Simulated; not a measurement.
# N on W (Tungsten) (100), part 3 of 4

Aim: for W (Tungsten), cut and relax a (100) slab, then find where and how strongly N adsorbs.

DFT LDA, scalar-relativistic, plane waves, PAW. Earlier steps stand in the parts before.

### Step 5. N at the bridge (W-W) site

input.yaml

```yaml
crystal:
  lattice:
    - [4.4348068864, 0.0, 0.0]
    - [0.0, 4.4348068864, 0.0]
    - [0.0, 0.0, 25.2717640452]
  atoms:
    - { symbol: W, position: [0.0, 0.5, 0.3363437544] }
    - { symbol: W, position: [0.5, 0.0, 0.3363437544] }
    - { symbol: W, position: [0.0, 0.0, 0.3983869505] }
    - { symbol: W, position: [0.5, 0.5, 0.3983869505] }
    - { symbol: W, position: [0.0, 0.5, 0.4590699226] }
    - { symbol: W, position: [0.5, 0.0, 0.4590699226] }
    - { symbol: W, position: [0.0, 0.0, 0.5231975221] }
    - { symbol: W, position: [0.5, 0.5, 0.5231975221] }
    - { symbol: W, position: [0.0, 0.5, 0.5777390799] }
    - { symbol: W, position: [0.5, 0.0, 0.5777390799] }
    - { symbol: "N", position: [0.75, 0.25, 0.646590625] }
basis:
  ecutwfc: 420
kpoints:
  mp_grid: { grid: [7, 7, 1] }
hamiltonian:
  xc: lda
scf:
  occupations: { method: gaussian, width: 0.1 }
output:
  forces: true
  eigenvalues: true
  write_density: true
  write_potential: true
  elf: true
  volumetric_format: npy
relax:
  adjacent_minimum: "off"
  f_tol: 0.03
  max_steps: 70
  constraints: [{ sites: [0, 1, 2, 3] }]
efield:
  axis: 3
  dipole_correction: true
```

Launch:

```console
$ dft run input.yaml --threads 2 --pin off --max-ram 5120MiB --backend cpu --events-out ev --progress --plain --runs-dir out
```

Log:

```text
Warning: RAYON_NUM_THREADS=2 ignored (pool sized by the plan → 2); use --threads N
Engine: dft, x86_64-unknown-linux-gnu
Pseudopotentials: kind: paw
Pseudopotential: W, paw, valence charge 14, recommended cutoff 420 eV (normal), W.paw
Pseudopotential: N, paw, valence charge 5, recommended cutoff 420 eV (normal), N.paw
Functional definition: SPW92
  exchange = slater_x
  correlation = pw_c
Crystal: 11 atoms, lattice volume = 497.033 Å³
Basis set: ecut = 420 eV, 9821 PW (Γ)
Bands: 87, of which v1, the nominal top of the filled ones, is band 73 counted from 1 (72 counted from 0)
Symmetry: 4 space group operations
Space group: Cmm2 (ITA 35), of the structure as read, at distance tolerance 7.9e-5 Å
k-points: 16 of 49
Non-local potential: W, projectors of the file, l = 0: 3, l = 1: 2, l = 2: 2, l = 3: 1
Non-local potential: N, projectors of the file, l = 0: 2, l = 1: 2, l = 2: 1
PAW form: soft (Blöchl's): semilocal exchange-correlation on the pseudo side does not see the compensation charge
PAW frozen core: W, regenerated for the run's functional, and the local potential with it (the file was generated under x = pbe(κ = 0.804, μ = 0.2195149727645171), c = pbe(β = 0.06672455060314922))
PAW frozen core: N, regenerated for the run's functional, and the local potential with it (the file was generated under x = pbe(κ = 0.804, μ = 0.2195149727645171), c = pbe(β = 0.06672455060314922))
PAW one-centre angular grid: W, 590 points (default); XC on 64 Gauss nodes
PAW one-centre angular grid: N, 110 points (default); XC on 64 Gauss nodes
Initial density: superposition of atomic densities (neutral atoms: chi_scale 0, normalization atom), corrected by the library's trained network
Initial wavefunctions: pseudopotential atomic-orbital guess
Functional: x = slater, c = lda
SCF iter   1: F=—  HF=-101659.842479 eV  |F-HF|=—  |Δ(HF+E_count)|=         —  Δρ=1.24e-2  dr2=2.91e0  ethr=1.77e-3  p=-0.252 e·Å  D=-9.18e-2 V/Å  ΔV_dip=2.32 eV  dr2_dipole=1.48e-1  V_vac-E_F(+/−)=7.03/4.71 eV  ⟨swp⟩=9.5  Hψ=6978  notcnv=0
efield: sawtooth ramp at fractional position 0.9415 (placed from the atoms, in the widest stretch of the axis that holds none; the zero of the levels goes with the place), width 0.1000; the density the first Hamiltonian is built on has a dipole p = -0.252 e·Å; the dipole correction subtracts the counter field D = -9.18e-2 V/Å, which shifts the + side's vacuum level by +2.32 eV against the − side's; the planar-averaged density in the ramp window peaks in size at 2.9e-5 e/Å³
preconditioner: auto → LDOS  [metal: Δε(μ)=0.020 eV  Ē_g=4.656 eV  σ=0.100 eV  W_gap=0.11  n_scr=96 (ndim 8)  ℏωp=13.4 eV  f_vac=0.586  D(μ)=13.65/eV (n_scr^D=96)  β→1.0]
SCF iter   2: F=—  HF=-101659.713995 eV  |F-HF|=—  |Δ(HF+E_count)|=   1.28e-1  Δρ=7.13e-3  dr2=5.18e-1  ethr=1.77e-3  p=-0.253 e·Å  D=-9.22e-2 V/Å  ΔV_dip=2.33 eV  dr2_dipole=6.01e-2  V_vac-E_F(+/−)=6.94/4.61 eV  ⟨swp⟩=2.2  Hψ=1902  notcnv=0  defer=102
SCF iter   3: F=—  HF=-101659.685574 eV  |F-HF|=—  |Δ(HF+E_count)|=   2.84e-2  Δρ=1.89e-3  dr2=5.80e-2  ethr=3.57e-4  p=-0.267 e·Å  D=-9.73e-2 V/Å  ΔV_dip=2.46 eV  dr2_dipole=1.91e-3  V_vac-E_F(+/−)=7.05/4.59 eV  ⟨swp⟩=2.1  Hψ=1940  notcnv=0  defer=102
SCF iter   4: F=—  HF=-101659.683314 eV  |F-HF|=—  |Δ(HF+E_count)|=   2.26e-3  Δρ=3.50e-4  dr2=1.78e-3  ethr=4.00e-5  p=-0.269 e·Å  D=-9.78e-2 V/Å  ΔV_dip=2.47 eV  dr2_dipole=3.34e-4  V_vac-E_F(+/−)=7.05/4.57 eV  ⟨swp⟩=2.2  Hψ=1685  notcnv=0  defer=95
SCF iter   5: F=—  HF=-101659.683089 eV  |F-HF|=—  |Δ(HF+E_count)|=   2.25e-4  Δρ=1.63e-4  dr2=1.39e-4  ethr=1.22e-6  p=-0.270 e·Å  D=-9.83e-2 V/Å  ΔV_dip=2.48 eV  dr2_dipole=5.68e-6  V_vac-E_F(+/−)=7.05/4.56 eV  ⟨swp⟩=2.7  Hψ=2057  notcnv=0  defer=93
SCF iter   6: F=-101659.683160 eV  HF=-101659.683146 eV  |F-HF|=1.45e-5  |Δ(HF+E_count)|=   5.67e-5  Δρ=6.42e-5  dr2=2.12e-5  ethr=1.55e-8  p=-0.271 e·Å  D=-9.85e-2 V/Å  ΔV_dip=2.49 eV  dr2_dipole=7.97e-13  V_vac-E_F(+/−)=7.05/4.56 eV  ⟨swp⟩=26.1  Hψ=17210  notcnv=0
SCF 1 converged in 6 iterations: F = -101659.683160 eV  dr2 = 2.12e-5
relax step   1: F+E_penalty+E_count = -101659.68316014 eV  Δ(F+E_penalty+E_count) = +0.000e0 eV  max|allowed force component| = 5.867e0 eV/Å  Δτ_max = 0.0000 Å  (6 SCF iters, dr2 threshold 2.25e-5 eV, accepted)
[... from here on, the SCF cycles and remarks between the steps are left out ...]
relax step   2: F+E_penalty+E_count = -101662.00823796 eV  Δ(F+E_penalty+E_count) = -2.325e0 eV  max|allowed force component| = 4.484e0 eV/Å  Δτ_max = 0.1949 Å  (6 SCF iters, dr2 threshold 1.00e-4 eV, accepted)
relax step   3: F+E_penalty+E_count = -101662.61724091 eV  Δ(F+E_penalty+E_count) = -6.090e-1 eV  max|allowed force component| = 3.565e0 eV/Å  Δτ_max = 0.1949 Å  (6 SCF iters, dr2 threshold 1.00e-4 eV, accepted)
relax step   4: F+E_penalty+E_count = -101662.82618319 eV  Δ(F+E_penalty+E_count) = -2.089e-1 eV  max|allowed force component| = 3.435e-1 eV/Å  Δτ_max = 0.0965 Å  (5 SCF iters, dr2 threshold 1.00e-4 eV, accepted)
relax step   5: F+E_penalty+E_count = -101662.83445407 eV  Δ(F+E_penalty+E_count) = -8.271e-3 eV  max|allowed force component| = 3.535e-1 eV/Å  Δτ_max = 0.0907 Å  (6 SCF iters, dr2 threshold 7.38e-6 eV, accepted)
relax step   6: F+E_penalty+E_count = -101662.84670048 eV  Δ(F+E_penalty+E_count) = -1.225e-2 eV  max|allowed force component| = 4.772e-2 eV/Å  Δτ_max = 0.0369 Å  (6 SCF iters, dr2 threshold 7.81e-6 eV, accepted)
relax step   7: F+E_penalty+E_count = -101662.84704675 eV  Δ(F+E_penalty+E_count) = -3.463e-4 eV  max|allowed force component| = 1.358e-2 eV/Å  Δτ_max = 0.0055 Å  (6 SCF iters, accepted)
WARN: The output density's exchange-correlation potential varies sharply where the density is thin. Do not read a vacuum level from v_tot or v_xc, or from such a field of the output density. On a cell that repeats whose density bears no net charge and no dipole along the vacuum's axis use v_es (v_loc + v_h of the components); under efield.dipole_correction with no amplitude use v_es + v_field, which holds any external_charges[].barrier, or the levels of the report's work_function block, which leave it out; under a non-zero efield.amplitude the vacuum is tilted and has no level; on a cell that repeats and bears such a dipole with no correction it is tilted too, and efield.dipole_correction with no amplitude gives each side of its ramp a level where efield: is served; in a cell that repeats whose density bears a net charge (total_charge, or a fill off its count) it is curved and has none; of a slab under crystal.periodic whose density bears no net charge use v_es, which has a level on each side, short of where the two are joined; of another it falls or rises all the way out and has none; of a slab beside external_charges read slab_vacuum_level instead, which it has where they leave it neutral. The grid or the basis barely resolves most such structure, and the values can differ between equally converged runs; as a rule a tighter scf.convergence.dr2_threshold does not remove it. Where the density itself ripples (under the LDA too) a higher basis.ecutwfc lessens it. The files hold the spikes' plane waves up to the density's cutoff. Files: v_tot_of_output_density and the like, and their columns of v_z.tsv (output.write_potential); v_xc_of_output_density and the like, and their columns of v_comp_z.tsv (output.write_potential_components). Measured: with its Gaussian average of σ = 0.25 Å subtracted twice, the exchange-correlation potential is over 0.1 eV at 132 of the grid points where the equally averaged density (valence and model cores) is under 1e-3 e/Å³, and 0.181 eV at the most among them, at an averaged density of 1.2e-5 e/Å³. The input density's (outcome.potential() and, of a run that writes arrays, v_tot and v_xc) is over 0.1 eV, so measured, at 132 points of its own thin density, 0.182 eV at the most. See output.write_potential in the manual, Limitations
SCF converged after 6 iterations
Free energy (F): -101662.847047 eV
Harris-Foulkes:  -101662.847047 eV  (|F-HF|=2.53e-8)
Internal energy: -101662.788786 eV  (E = F + TS)
E sigma→0 (E₀):  -101662.817917 eV
Entropy (-TS):   -0.058260 eV (-5.296 meV/atom)
Fermi energy:    3.874809 eV
Dipole field:    D = -0.041360 V/Å  (p = -0.113606 e·Å, saw-weighted, corrected)
Work function:   Φ+ = 5.5773 eV   Φ− = 4.5321 eV
Levels:          The Fermi level and band energies are counted from a zero that moves with the ramp; work functions are not
--- Per-component energies (eV) ---
  E_band       = -3424.259399
  E_kinetic    = 4623.369046
  E_local      = -194251.551701  (includes V_loc(G=0)·N_el)
  E_nonlocal   = 119.865405
  E_hartree    = 94930.630177
  E_xc         = -2698.673747
  E_vxc        = -2450.951512  (∫ρ·V_xc dr)
  E_paw        = -83215.374481  (= ΣΔE_a)
  E_vpaw       = -1322.381026  (= ΣTr[D̂ρ^β])
  E_aug_tail   = -0.000523  (compensation charges beyond the density's cutoff)
  E_efield     = 0.002349  (sawtooth field / dipole correction)
  E_vefield    = -3.875272  (∫n·V_field dr)
  E_ewald      = 78826.033115
  E_core_change = 2.911573  (= ΣΔE_core)
  E_smearing   = -0.058260  (= −TS)
  E_closure    = 0.000000  (closes the sum)
  Σ components = -101662.847047   (vs F -101662.847047, Δ=0.00e0)
--- Forces (eV/Å), atoms counted from 1 ---
  atom   1  W     -0.00948647    -0.00948647     1.76111047
  atom   2  W      0.00948647     0.00948647     1.76111047
  atom   3  W      0.10161977    -0.10161977    -1.76392771
  atom   4  W     -0.10161977     0.10161977    -1.76392771
  atom   5  W     -0.00215963    -0.00215963     0.00744684
  atom   6  W      0.00215963     0.00215963     0.00744684
  atom   7  W     -0.01188225     0.01188225    -0.01357643
  atom   8  W      0.01188225    -0.01188225    -0.01357643
  atom   9  W      0.00265798     0.00265798     0.00712568
  atom  10  W     -0.00265798    -0.00265798     0.00712568
  atom  11  N     -0.00000000    -0.00000000     0.00298188
  max |Σ_I F_I| component: 6.60e-4 eV/Å
--- Band table (eV; the first three rows and the last of 16) ---
  k-point 0: bands = ["-70.2253", "-70.1732", "-70.0552", "-69.9850", "-69.9795", "-69.9442", "-69.8313", "-69.8097", "-69.7845", "-69.7686", "-35.0619", "-34.9363", "-34.8370", "-34.7192", "-34.6669", "-34.5706", "-34.5555", "-34.5439", "-34.5382", "-34.4492", "-34.4125", "-34.3767", "-34.3563", "-34.3353", "-34.3278", "-34.1945", "-34.1440", "-34.1048", "-34.0810", "-34.0328", "-33.9618", "-33.9177", "-33.9161", "-33.7957", "-33.7942", "-33.7121", "-33.6750", "-33.6539", "-33.6398", "-33.6341", "-10.1510", "-4.9291", "-2.9185", "-1.9983", "-1.7943", "-1.7306", "-1.5202", "-1.0420", "-0.7669", "-0.6833", "-0.6620", "-0.3816", "0.2185", "0.3543", "0.4413", "0.5531", "0.7309", "0.9191", "1.0214", "1.4564", "1.5635", "2.3466", "2.3600", "2.7691", "2.8431", "2.9907", "3.1026", "3.2620", "3.3974", "3.5112", "3.5962", "4.0821", "4.2096", "4.2814", "4.5850", "5.4192", "5.5526", "5.5588", "5.8197", "5.8240", "5.9874", "6.1240", "6.2098", "6.5162", "6.5885", "6.5972", "6.7067"]
[... 3 lines left out ...]
--- Relaxed structure (7 steps of the walk, 7 accepted, 0 SCFs on fresh bases) ---
  F+E_penalty+E_count = -101662.84704675 eV   max|allowed force component| = 1.358e-2 eV/Å
  atoms:
    - { symbol: W, position: [0.0, 0.5, 0.3363437543999999] }
    - { symbol: W, position: [0.5, 0.0, 0.3363437543999999] }
    - { symbol: W, position: [0.0, 0.0, 0.3983869505] }
    - { symbol: W, position: [0.5, 0.5, 0.3983869505] }
    - { symbol: W, position: [-0.002155758012294104, 0.49784424198770594, 0.45942712690853643] }
    - { symbol: W, position: [0.5021557580122942, 0.002155758012294104, 0.45942712690853643] }
    - { symbol: W, position: [0.0016277886365449093, -0.001627788636544909, 0.5218642892188022] }
    - { symbol: W, position: [0.49837221136345505, 0.501627788636545, 0.5218642892188022] }
    - { symbol: W, position: [-0.02860169872150885, 0.47139830127849125, 0.5835147455037184] }
    - { symbol: W, position: [0.5286016987215089, 0.02860169872150885, 0.5835147455037184] }
    - { symbol: N, position: [0.75, 0.25, 0.6327325351176124] }
```

It took 89 s on 2 threads of AMD EPYC 9R45 (Zen 5), shared host; peak memory 1.2 GiB.

Step by step:

| step | energy from step 1 (eV/cell) | largest force component (eV/Å) |
| --- | --- | --- |
| 1 | 0.0000 | 5.8670 |
| 2 | -2.3251 | 4.4842 |
| 3 | -2.9341 | 3.5648 |
| 4 | -3.1430 | 0.3435 |
| 5 | -3.1513 | 0.3535 |
| 6 | -3.1635 | 0.0477 |
| 7 | -3.1639 | 0.0136 |

Step 1 is the start.

Read from this run: work function 5.58 eV (top face), 4.53 eV (bottom face); dipole along +c -0.114 e·Å per cell.

Plane-averaged electrostatic potential energy of an electron across the slab, counted from the Fermi level:

z (Å), V (eV) and a bar:
```
     2.53       4.53 #############################
     2.81       4.53 #############################
     3.37       4.53 #############################
     3.65       4.53 #############################
     4.21       4.53 #############################
     4.49       4.53 #############################
     4.77       4.52 #############################
     5.34       4.50 ############################
     5.62       4.47 ############################
     6.18       4.29 ############################
     6.46       4.07 ############################
     6.74       3.66 ###########################
     7.30       1.51 ########################
     7.58      -1.24 ####################
     8.14     -11.69 #####
     8.42     -14.69 #
     8.99     -11.33 ######
     9.27      -9.21 #########
     9.55     -10.98 #######
    10.11     -15.56 
    10.39     -13.85 ##
    10.95     -10.51 #######
    11.23     -13.21 ###
    11.51     -15.43 
    12.07     -11.94 #####
    12.36      -9.52 #########
    12.92     -14.07 ##
    13.20     -15.47 
    13.48     -13.91 ##
    14.04      -9.84 ########
    14.32     -12.45 ####
    14.88     -14.73 #
    15.16     -11.10 ######
    15.44      -6.25 #############
    16.01      -1.45 ####################
    16.29       0.94 #######################
    16.85       4.85 #############################
    17.13       5.29 ##############################
    17.69       5.53 ##############################
    17.97       5.56 ##############################
    18.25       5.57 ##############################
    18.81       5.58 ##############################
    19.09       5.58 ##############################
    19.66       5.58 ##############################
    19.94       5.58 ##############################
    20.22       5.58 ##############################
    20.78       5.58 ##############################
    21.06       5.58 ##############################
    21.62       5.58 ##############################
    21.90       5.58 ##############################
```

The maps below are laid out on this run's own conventional cell (a, b, c = 6.272, 6.272, 25.272 Å).

Density in a lattice plane of the grid's cell (edges 6.27 and 25.27 Å, at 0.250 of the third edge), which holds W and N.

Ten even steps from '0' (0.00 e/Å³) to '9' (4.30 e/Å³):
```
000000
000000
000000
000000
000000
000000
000500
039293
012021
000000
089098
000000
077077
011011
000000
000000
000000
000000
000000
000000
```
Columns run along the first of these edges and rows up along the second, over one cell in 6 and 20 even steps from the bottom left corner. Atoms in the plane (fractional): W at (0.75, 0.34), W at (0.25, 0.34), W at (0.75, 0.46), W at (0.25, 0.46), W at (0.72, 0.58), W at (0.28, 0.58), N at (0.50, 0.63).

ELF in the same plane.

Ten even steps from ' ' (0.00) to '@' (0.71):
```
            
            
            
            
            
    ..--..  
..  @@@@@@  
**##@@@@@@##
##--==**==--
**--::**::--
++@@@@++@@@@
==****==****
**@@@@**@@@@
++----++----
::....::....
            
            
            
            
            
```
Columns run along the first of these edges and rows up along the second, over one cell in 6 and 20 even steps from the bottom left corner. Atoms in the plane (fractional): W at (0.75, 0.34), W at (0.25, 0.34), W at (0.75, 0.46), W at (0.25, 0.46), W at (0.72, 0.58), W at (0.28, 0.58), N at (0.50, 0.63).

Both are smooth fields of the valence electrons: close to the nuclei they are not physical.

The highest ELF values outside the cores: 0.87 beside N, off the lines to its neighbours, 0.7 Å from N; 0.77 in the shell around N, 0.6 Å from N; 0.60 between the atoms, 1.8 Å from W.

(Part 3 of 4 ends here.)
